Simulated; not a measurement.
**C₂H₇BrSi: single points with varied inputs**

Aim: run C₂H₇BrSi under a spread of inputs, and see what each costs and gives.

Method: the settings change from run to run; program: unnamed code, Gaussian basis.

### 1 The molecule

The geometry comes from an earlier relaxation with PBE0-D4 in a triple-zeta def2 set; it is a stationary point, not always the lowest conformer.

11 atoms, charge 0, spin multiplicity 1.

Atoms are counted from 1 here; the program's logs count them from 0.

Bond lengths: Si1–C2 1.886 Å, Si1–H5 1.488 Å, Si1–H6 1.486 Å, Si1–H7 1.488 Å, C2–C3 1.505 Å, C2–H8 1.094 Å, C2–H9 1.094 Å, C3–Br4 1.958 Å, C3–H10 1.089 Å, C3–H11 1.089 Å. Angles: C2–Si1–H5 110.2°, C2–Si1–H6 109.7°, C2–Si1–H7 110.2°, H5–Si1–H6 109.2°, H5–Si1–H7 108.5°, H6–Si1–H7 109.2°, Si1–C2–C3 112.2°, Si1–C2–H8 108.4°, Si1–C2–H9 108.4°, C3–C2–H8 110.5°, C3–C2–H9 110.5°, H8–C2–H9 106.8°, C2–C3–Br4 112.4°, C2–C3–H10 112.5°, C2–C3–H11 112.5°, Br4–C3–H10 104.9°, Br4–C3–H11 104.9°, H10–C3–H11 109.1°.

Coordinates:

```xyz
11
C2H7BrSi
Si    0.0563    1.5349    0.1092
C    -0.5851   -0.2366    0.2030
C     0.4390   -1.2378   -0.2605
Br   -0.2218   -3.0782   -0.1640
H     0.4247    1.8741   -1.2915
H    -0.9964    2.4731    0.5773
H     1.2634    1.6896    0.9647
H    -0.8804   -0.4420    1.2361
H    -1.4918   -0.3077   -0.4050
H     0.7198   -1.0958   -1.3027
H     1.3377   -1.2307    0.3540
```

### 2 BLYP/6-31G*

This run has D3(BJ) with three-body dispersion.

File in.yaml:

```yaml
crystal:
  periodic: [false, false, false]
  atoms:
    - {symbol: Si, position_ang: [0.056338, 1.534911, 0.109228]}
    - {symbol: C, position_ang: [-0.585106, -0.236606, 0.202966]}
    - {symbol: C, position_ang: [0.438977, -1.237827, -0.260479]}
    - {symbol: Br, position_ang: [-0.221808, -3.078153, -0.163955]}
    - {symbol: H, position_ang: [0.424702, 1.874127, -1.291529]}
    - {symbol: H, position_ang: [-0.996387, 2.473052, 0.577282]}
    - {symbol: H, position_ang: [1.263439, 1.689645, 0.964702]}
    - {symbol: H, position_ang: [-0.880398, -0.441977, 1.236079]}
    - {symbol: H, position_ang: [-1.491760, -0.307651, -0.404996]}
    - {symbol: H, position_ang: [0.719824, -1.095780, -1.302720]}
    - {symbol: H, position_ang: [1.337677, -1.230741, 0.354022]}
basis:
  gaussian: {orbitals: "6-31G*"}
hamiltonian: {xc: {name: BLYP}, dispersion: d3bjatm}
output: {forces: true}
```

Launch:

```console
> dft run in.yaml --threads 4 --pin off --events-out ev --progress --plain --max-ram 10444MiB
```

Standard output:

```text
Functional definition: BLYP
  name "BLYP"
  cite "Becke, Phys. Rev. A 38, 3098 (1988) doi:10.1103/PhysRevA.38.3098"
  cite "Lee, Yang & Parr, Phys. Rev. B 37, 785 (1988) doi:10.1103/PhysRevB.37.785"
  parameter beta = 0.0042
  parameter a = 0.04918
  parameter b = 0.132
  parameter c = 0.2533
  parameter d = 0.349
  exchange = b88_x(beta = beta)
  correlation = lyp_c(a = a, b = b, c = c, d = d)
1206 factors; their error is unknown
mean field evaluation 1: about -80094.8565 eV, gradient 5.6e1 eV
mean field evaluation 2: about -80079.4601 eV, gradient 9.0e1 eV
mean field evaluation 4: about -80102.4203 eV, gradient 5.0e0 eV
mean field evaluation 8: about -80102.4831 eV, gradient 2.9e-1 eV
mean field evaluation 16: about -80102.4056 eV, gradient 2.4e-4 eV
mean field -80102.40560042 eV, -2943.7091104550 hartree, gradient 4.1e-5 eV, S^2 0.000000; 0 other end points of the search recorded, 0 dependent functions left out
the calculation of the forces begins
reference -80102.40594338 eV, -2943.7091230583 hartree; 34, 34 occupied and 64, 64 virtual orbitals, 1206 factors
Total energy: -80102.95089783 eV, -2943.7291497650 hartree
Atom 0 at     0.056338     1.534911     0.109228 Å, force     0.097175     0.257534    -0.015162 eV/Å
Atom 1 at    -0.585106    -0.236606     0.202966 Å, force    -0.186289     0.119174     0.079195 eV/Å
Atom 2 at     0.438977    -1.237827    -0.260479 Å, force     0.335619     0.341844    -0.097330 eV/Å
Atom 3 at    -0.221808    -3.078153    -0.163955 Å, force    -0.325197    -0.953949     0.043476 eV/Å
Atom 4 at     0.424702     1.874127    -1.291529 Å, force     0.046143     0.056313    -0.159336 eV/Å
Atom 5 at    -0.996387     2.473052     0.577282 Å, force    -0.120109     0.130387     0.055320 eV/Å
Atom 6 at     1.263439     1.689645     0.964702 Å, force     0.141551     0.035395     0.096984 eV/Å
Atom 7 at    -0.880398    -0.441977     1.236079 Å, force    -0.103620    -0.072371     0.295687 eV/Å
Atom 8 at    -1.491760    -0.307651    -0.404996 Å, force    -0.274712    -0.034822    -0.163563 eV/Å
Atom 9 at     0.719824    -1.095780    -1.302720 Å, force     0.109056     0.079068    -0.297454 eV/Å
Atom 10 at     1.337677    -1.230741     0.354022 Å, force     0.280383     0.041425     0.162183 eV/Å
Dipole moment:     0.052724     0.348785     0.008667 e Å
```

Run time: 0.9 s. Hardware: 4 threads of Arm Neoverse V2, shared host.

Largest force 1.009 eV/Å, dipole 1.69 D.

### 3 r2SCAN50/def2-TZVP

Options: multiplicity 3, a grid of angular degree 47, a point charge of -1.00 e beside it, D3(BJ) with three-body dispersion.

Changes to in.yaml since step 2:

```diff
@@ -15,4 +15,5 @@
 basis:
-  gaussian: {orbitals: "6-31G*"}
-hamiltonian: {xc: {name: BLYP}, dispersion: d3bjatm}
+  gaussian: {orbitals: def2-TZVP, final_grid: {core_spheres: 20, valence_spheres: 16, degree: 47}, point_charges: [{charge: -1.00, position_ang: [4.370, 0.095, -0.405]}]}
+magnetization: {spin_polarized: true, initial_magnetization: 2}
+hamiltonian: {xc: {name: r2SCAN50}, dispersion: d3bjatm}
 output: {forces: true}
```

Same command.

Standard output:

```text
Functional definition: r2SCAN50
  name "r2SCAN50"
  cite "Bursch, Neugebauer, Ehlert & Grimme, J. Chem. Phys. 156, 134105 (2022) doi:10.1063/5.0086040"
  cite "Furness, Kaplan, Ning, Perdew & Sun, J. Phys. Chem. Lett. 11, 8208 (2020) doi:10.1021/acs.jpclett.0c02405"
  cite "Furness, Kaplan, Ning, Perdew & Sun, J. Phys. Chem. Lett. 11, 9248 (2020) doi:10.1021/acs.jpclett.0c03077"
  parent r2scan
  parameter a = 0.5
  parameter k0 = 0.174
  parameter k1 = 0.065
  parameter a1 = 4.9479
  exchange = (1 - a)*r2scan_x(k0 = k0, k1 = k1, a1 = a1) + a*exact_x
  correlation = r2scan_c
1483 factors; their error is unknown
mean field evaluation 1: about -80098.4023 eV, gradient 3.3e1 eV
mean field evaluation 2: about -80097.3728 eV, gradient 3.5e1 eV
mean field evaluation 4: about -80103.8872 eV, gradient 1.7e0 eV
mean field evaluation 8: about -80103.9210 eV, gradient 1.1e-1 eV
mean field evaluation 16: about -80104.8881 eV, gradient 2.1e-2 eV
mean field evaluation 32: about -80104.8921 eV, gradient 8.3e-6 eV
mean field -80104.89211825 eV, -2943.8004882995 hartree, gradient 8.3e-6 eV, S^2 2.012167; 4 other end points of the search recorded, 0 dependent functions left out
the calculation of the forces begins
reference -80104.89212725 eV, -2943.8004886305 hartree; 35, 33 occupied and 154, 156 virtual orbitals, 1483 factors
Total energy: -80104.98425908 eV, -2943.8038744127 hartree
Atom 0 at     0.056338     1.534911     0.109228 Å, force     0.490474    -0.381805    -0.023813 eV/Å
Atom 1 at    -0.585106    -0.236606     0.202966 Å, force    -0.004749     0.236325     0.096776 eV/Å
Atom 2 at     0.438977    -1.237827    -0.260479 Å, force     1.656367     5.879319    -0.665994 eV/Å
Atom 3 at    -0.221808    -3.078153    -0.163955 Å, force    -1.975243    -5.680037     0.410754 eV/Å
Atom 4 at     0.424702     1.874127    -1.291529 Å, force    -0.190991    -0.010771     0.206285 eV/Å
Atom 5 at    -0.996387     2.473052     0.577282 Å, force    -0.031739     0.085042    -0.032196 eV/Å
Atom 6 at     1.263439     1.689645     0.964702 Å, force    -0.321132     0.003311    -0.121363 eV/Å
Atom 7 at    -0.880398    -0.441977     1.236079 Å, force    -0.013274     0.027767    -0.145558 eV/Å
Atom 8 at    -1.491760    -0.307651    -0.404996 Å, force     0.068206    -0.026905     0.116677 eV/Å
Atom 9 at     0.719824    -1.095780    -1.302720 Å, force     0.229560     0.000719     0.237647 eV/Å
Atom 10 at     1.337677    -1.230741     0.354022 Å, force     0.218310    -0.074673    -0.113706 eV/Å
Dipole moment:     0.396624     0.029280    -0.026757 e Å
```

Run time: 40 s. Hardware: 4 threads of Arm Neoverse V2, shared host; peak memory 1.1 GiB.

Largest force 6.144 eV/Å, dipole 1.91 D, ⟨S²⟩ 2.012.

### 4 wB97M-V/def2-SVP

Set apart from the defaults: multiplicity 3, density fitting with def2-universal-jkfit, relativity set to none.

Changes to in.yaml since step 3:

```diff
@@ -15,5 +15,4 @@
 basis:
-  gaussian: {orbitals: def2-TZVP, final_grid: {core_spheres: 20, valence_spheres: 16, degree: 47}, point_charges: [{charge: -1.00, position_ang: [4.370, 0.095, -0.405]}]}
+  gaussian: {orbitals: def2-SVP, fitting: {mean_field: def2-universal-jkfit}}
 magnetization: {spin_polarized: true, initial_magnetization: 2}
-hamiltonian: {xc: {name: r2SCAN50}, dispersion: d3bjatm}
-output: {forces: true}
+hamiltonian: {xc: {name: wB97M-V}, pseudopotentials: {relativity: none}}
```

Same command.

Standard output:

```text
Functional definition: wB97M-V
  name "wB97M-V"
  cite "Mardirossian & Head-Gordon, J. Chem. Phys. 144, 214110 (2016) doi:10.1063/1.4952647"
  cite "Becke, J. Chem. Phys. 107, 8554 (1997) doi:10.1063/1.475007"
  cite "Vydrov & Van Voorhis, J. Chem. Phys. 133, 244103 (2010) doi:10.1063/1.3521275"
  # Of w^i u^j: cxij and so on, Table III.
  parameter omega = 0.3/bohr
  parameter cx = 0.15
  parameter cx01 = 1.007
  parameter cx10 = 0.259
  parameter css00 = 0.443
  parameter css04 = -1.437
  parameter css10 = -4.535
  parameter css20 = -3.390
  parameter css43 = 4.278
  parameter cos00 = 1.000
  parameter cos10 = 1.358
  parameter cos20 = 2.924
  parameter cos21 = -8.812
  parameter cos60 = -1.390
  parameter cos61 = 9.142
  parameter b = 6.0
  parameter c = 0.01
  gx(w, u) = 1 - cx + cx01*u + cx10*w
  gss(w, u) = css00 + css04*u^4 + css10*w + css20*w^2 + css43*w^4*u^3
  gos(w, u) = cos00 + cos10*w + (cos20 + cos21*u)*w^2 + (cos60 + cos61*u)*w^6
  exchange = spin_sum(e_x_unif_sr(omega)*gx(b97_w, b97_u_x)) + cx*exact_x_sr(omega) + exact_x_lr(omega)
  correlation = spin_sum(e_c_pw_mod_same_spin*gss(b97_w, b97_u_same))
      + integral(e_c_pw_mod_opposite_spin*gos(b97_w_opposite, b97_u_opposite)) + vv10(b, c)
670 factors; integrals over basis functions are off by at most 3.5e-1 eV
670 factors; integrals over basis functions are off by at most 3.3e-7 eV
mean field evaluation 1: about -80084.3315 eV, gradient 2.5e1 eV
mean field evaluation 2: about -80085.1241 eV, gradient 2.2e1 eV
mean field evaluation 4: about -80087.5934 eV, gradient 7.9e-1 eV
mean field evaluation 8: about -80087.6205 eV, gradient 4.5e-2 eV
mean field evaluation 16: about -80087.6206 eV, gradient 2.5e-4 eV
mean field evaluation 32: about -80087.6117 eV, gradient 9.9e-1 eV
mean field -80087.62056584 eV, -2943.1657704556 hartree, gradient 5.9e-6 eV, S^2 2.003546; 4 other end points of the search recorded, 0 dependent functions left out
reference -80087.62060826 eV, -2943.1657720147 hartree; 35, 33 occupied and 78, 80 virtual orbitals, 670 factors
Total energy: -80087.62060826 eV, -2943.1657720147 hartree
```

It took 17 s on 4 threads of Arm Neoverse V2, shared host; peak memory 0.66 GiB.

⟨S²⟩ 2.004.

### 5 wB97M-V/def2-TZVPP

Changes to in.yaml since step 4:

```diff
@@ -15,4 +15,4 @@
 basis:
-  gaussian: {orbitals: def2-SVP, fitting: {mean_field: def2-universal-jkfit}}
-magnetization: {spin_polarized: true, initial_magnetization: 2}
-hamiltonian: {xc: {name: wB97M-V}, pseudopotentials: {relativity: none}}
+  gaussian: {orbitals: def2-TZVPP}
+hamiltonian: {xc: {name: wB97M-V}}
+output: {forces: true}
```

Same command.

Standard output:

```text
Functional definition: wB97M-V
  name "wB97M-V"
  cite "Mardirossian & Head-Gordon, J. Chem. Phys. 144, 214110 (2016) doi:10.1063/1.4952647"
  cite "Becke, J. Chem. Phys. 107, 8554 (1997) doi:10.1063/1.475007"
  cite "Vydrov & Van Voorhis, J. Chem. Phys. 133, 244103 (2010) doi:10.1063/1.3521275"
  # Of w^i u^j: cxij and so on, Table III.
  parameter omega = 0.3/bohr
  parameter cx = 0.15
  parameter cx01 = 1.007
  parameter cx10 = 0.259
  parameter css00 = 0.443
  parameter css04 = -1.437
  parameter css10 = -4.535
  parameter css20 = -3.390
  parameter css43 = 4.278
  parameter cos00 = 1.000
  parameter cos10 = 1.358
  parameter cos20 = 2.924
  parameter cos21 = -8.812
  parameter cos60 = -1.390
  parameter cos61 = 9.142
  parameter b = 6.0
  parameter c = 0.01
  gx(w, u) = 1 - cx + cx01*u + cx10*w
  gss(w, u) = css00 + css04*u^4 + css10*w + css20*w^2 + css43*w^4*u^3
  gos(w, u) = cos00 + cos10*w + (cos20 + cos21*u)*w^2 + (cos60 + cos61*u)*w^6
  exchange = spin_sum(e_x_unif_sr(omega)*gx(b97_w, b97_u_x)) + cx*exact_x_sr(omega) + exact_x_lr(omega)
  correlation = spin_sum(e_c_pw_mod_same_spin*gss(b97_w, b97_u_same))
      + integral(e_c_pw_mod_opposite_spin*gos(b97_w_opposite, b97_u_opposite)) + vv10(b, c)
1472 factors; their error is unknown
328 factors; integrals over basis functions are off by at most 4.0e-5 eV
mean field evaluation 1: about -80104.1399 eV, gradient 3.6e1 eV
mean field evaluation 2: about -80105.0312 eV, gradient 2.9e1 eV
mean field evaluation 4: about -80107.0531 eV, gradient 1.4e0 eV
mean field evaluation 8: about -80107.3087 eV, gradient 5.2e-1 eV
mean field evaluation 16: about -80107.3090 eV, gradient 4.6e-5 eV
mean field -80107.30900721 eV, -2943.8893073306 hartree, gradient 4.6e-5 eV, S^2 0.000000; 0 other end points of the search recorded, 0 dependent functions left out
the calculation of the forces begins
reference -80107.30905990 eV, -2943.8893092670 hartree; 34, 34 occupied and 216, 216 virtual orbitals, 1472 factors
Total energy: -80107.30905990 eV, -2943.8893092670 hartree
Atom 0 at     0.056338     1.534911     0.109228 Å, force     0.022891     0.118148     0.001125 eV/Å
Atom 1 at    -0.585106    -0.236606     0.202966 Å, force    -0.160893     0.171527     0.074075 eV/Å
Atom 2 at     0.438977    -1.237827    -0.260479 Å, force     0.211210    -0.129158    -0.089316 eV/Å
Atom 3 at    -0.221808    -3.078153    -0.163955 Å, force    -0.018753    -0.000768     0.006848 eV/Å
Atom 4 at     0.424702     1.874127    -1.291529 Å, force    -0.039319    -0.045628     0.153713 eV/Å
Atom 5 at    -0.996387     2.473052     0.577282 Å, force     0.122782    -0.107110    -0.054390 eV/Å
Atom 6 at     1.263439     1.689645     0.964702 Å, force    -0.131986    -0.025164    -0.095901 eV/Å
Atom 7 at    -0.880398    -0.441977     1.236079 Å, force     0.020660    -0.001205    -0.075837 eV/Å
Atom 8 at    -1.491760    -0.307651    -0.404996 Å, force     0.064929    -0.010927     0.042936 eV/Å
Atom 9 at     0.719824    -1.095780    -1.302720 Å, force    -0.015784     0.008669     0.098654 eV/Å
Atom 10 at     1.337677    -1.230741     0.354022 Å, force    -0.075736     0.021614    -0.061905 eV/Å
Dipole moment:     0.051372     0.333523     0.007925 e Å
```

Wall time 10 s (4 threads of Arm Neoverse V2, shared host); peak memory 0.98 GiB.

Largest force 0.263 eV/Å, dipole 1.62 D.

### 6 B97M-V/def2-TZVPD

Changes to in.yaml since step 5:

```diff
@@ -15,4 +15,3 @@
 basis:
-  gaussian: {orbitals: def2-TZVPP}
-hamiltonian: {xc: {name: wB97M-V}}
-output: {forces: true}
+  gaussian: {orbitals: def2-TZVPD}
+hamiltonian: {xc: {name: B97M-V}}
```

The command is unchanged.

Standard output:

```text
Functional definition: B97M-V
  name "B97M-V"
  cite "Mardirossian & Head-Gordon, J. Chem. Phys. 142, 074111 (2015) doi:10.1063/1.4907719"
  cite "Becke, J. Chem. Phys. 107, 8554 (1997) doi:10.1063/1.475007"
  cite "Vydrov & Van Voorhis, J. Chem. Phys. 133, 244103 (2010) doi:10.1063/1.3521275"
  # Of w^i u^j: cxij and so on, Table III.
  parameter cx00 = 1.000
  parameter cx01 = 1.308
  parameter cx02 = 1.901
  parameter cx10 = 0.416
  parameter cx11 = 3.070
  parameter css00 = 1.000
  parameter css02 = -1.855
  parameter css10 = -5.668
  parameter css32 = -20.497
  parameter css42 = -20.364
  parameter cos00 = 1.000
  parameter cos01 = 1.573
  parameter cos03 = -6.298
  parameter cos10 = 2.535
  parameter cos32 = -6.427
  parameter b = 6.0
  parameter c = 0.01
  gx(w, u) = cx00 + cx01*u + cx02*u^2 + (cx10 + cx11*u)*w
  gss(w, u) = css00 + css02*u^2 + css10*w + (css32*w^3 + css42*w^4)*u^2
  gos(w, u) = cos00 + cos01*u + cos03*u^3 + cos10*w + cos32*w^3*u^2
  exchange = spin_sum(e_x_unif_s*gx(b97_w, b97_u_x))
  correlation = spin_sum(e_c_pw_mod_same_spin*gss(b97_w, b97_u_same))
      + integral(e_c_pw_mod_opposite_spin*gos(b97_w_opposite, b97_u_opposite)) + vv10(b, c)
1400 factors; their error is unknown
mean field evaluation 1: about -80090.1923 eV, gradient 5.9e1 eV
mean field evaluation 2: about -80073.5474 eV, gradient 9.4e1 eV
mean field evaluation 4: about -80098.6815 eV, gradient 4.5e0 eV
mean field evaluation 8: about -80098.7364 eV, gradient 2.7e-1 eV
mean field evaluation 16: about -80098.6996 eV, gradient 5.4e-4 eV
mean field -80098.69962682 eV, -2943.5729184371 hartree, gradient 1.8e-5 eV, S^2 0.000000; 0 other end points of the search recorded, 0 dependent functions left out
reference -80098.69972216 eV, -2943.5729219405 hartree; 34, 34 occupied and 203, 203 virtual orbitals, 1400 factors
Total energy: -80098.69972216 eV, -2943.5729219405 hartree
```

Wall time 11 s (4 threads of Arm Neoverse V2, shared host); peak memory 0.44 GiB.

### 7 MP2/def2-TZVP

Options: the search for lower states set to full.

Changes to in.yaml since step 6:

```diff
@@ -15,3 +15,5 @@
 basis:
-  gaussian: {orbitals: def2-TZVPD}
-hamiltonian: {xc: {name: B97M-V}}
+  gaussian: {orbitals: def2-TZVP}
+hamiltonian: {xc: {name: HF}}
+correlation: {method: mp2}
+scf: {lower_state_search: full}
```

Launched as before.

Standard output:

```text
Functional definition: HF
  name "HF"
  cite "Fock, Z. Phys. 61, 126 (1930) doi:10.1007/BF01340294"
  parent pbe
  exchange = exact_x
  correlation = 0
1288 factors; integrals over basis functions are off by at most 1.2e-3 eV
mean field evaluation 1: about -80031.6515 eV, gradient 2.6e1 eV
mean field evaluation 2: about -80031.8200 eV, gradient 2.6e1 eV
mean field evaluation 4: about -80034.0686 eV, gradient 3.6e0 eV
mean field evaluation 8: about -80034.1144 eV, gradient 2.3e-1 eV
mean field -80034.11467527 eV, -2941.1994652448 hartree, gradient 2.4e-6 eV, S^2 0.000000; 0 other end points of the search recorded, 0 dependent functions left out
16 core orbitals not correlated: weight in the atoms' cores, before any rotation towards them, 1.000 or more for the frozen orbitals, at most 0.000 for the correlated occupied ones
reference -80034.11467527 eV, -2941.1994652448 hartree; 18, 18 occupied and 155, 155 virtual orbitals, 1288 factors
second order -20.04210130 eV of doubles, -0.00000000 eV of singles
Total energy: -80054.15677657 eV, -2941.9359988825 hartree
```

Wall time 1.6 s (4 threads of Arm Neoverse V2, shared host); peak memory 0.42 GiB.

### 8 B97/ANO-RCC-VTZP

Options: the search for lower states set to off.

Changes to in.yaml since step 7:

```diff
@@ -15,5 +15,4 @@
 basis:
-  gaussian: {orbitals: def2-TZVP}
-hamiltonian: {xc: {name: HF}}
-correlation: {method: mp2}
-scf: {lower_state_search: full}
+  gaussian: {orbitals: ANO-RCC-VTZP}
+hamiltonian: {xc: {name: B97}}
+scf: {lower_state_search: off}
```

Launched as before.

Standard output:

```text
Functional definition: B97
  name "B97"
  cite "Becke, J. Chem. Phys. 107, 8554 (1997) doi:10.1063/1.475007"
  parameter cx = 0.1943
  parameter cx0 = 0.8094
  parameter cx1 = 0.5073
  parameter cx2 = 0.7481
  parameter css0 = 0.1737
  parameter css1 = 2.3487
  parameter css2 = -2.4868
  parameter cos0 = 0.9454
  parameter cos1 = 0.7471
  parameter cos2 = -4.5961
  exchange = spin_sum(e_x_unif_s*poly(b97_u_x, cx0, cx1, cx2)) + cx*exact_x
  correlation = spin_sum(e_c_pw_same_spin*poly(b97_u_same, css0, css1, css2))
      + integral(e_c_pw_opposite_spin*poly(b97_u_opposite, cos0, cos1, cos2))
these checks for a lower state are left out or cut short: stability, starts, cluster_reference, orbital_swaps, neighbouring_geometries, increment
1659 factors; their error is unknown
mean field evaluation 1: about -80992.2725 eV, gradient 5.6e1 eV
mean field evaluation 2: about -80982.5498 eV, gradient 8.0e1 eV
mean field evaluation 4: about -80999.6886 eV, gradient 3.7e0 eV
mean field evaluation 8: about -80999.7173 eV, gradient 3.2e-2 eV
mean field evaluation 16: about -80999.8844 eV, gradient 3.3e-5 eV
mean field -80999.88438277 eV, -2976.6908473731 hartree, gradient 1.1e-6 eV, S^2 0.000000; 0 other end points of the search recorded, 0 dependent functions left out
reference -80999.88441904 eV, -2976.6908487061 hartree; 34, 34 occupied and 201, 201 virtual orbitals, 1659 factors
Total energy: -80999.88441904 eV, -2976.6908487061 hartree
Relativity: scalar
Checks for a lower state left out: stability, starts, cluster_reference, orbital_swaps, neighbouring_geometries, increment
```

Wall time 5.5 s (4 threads of Arm Neoverse V2, shared host); peak memory 0.67 GiB.

(Continued in part 2 of 2.)
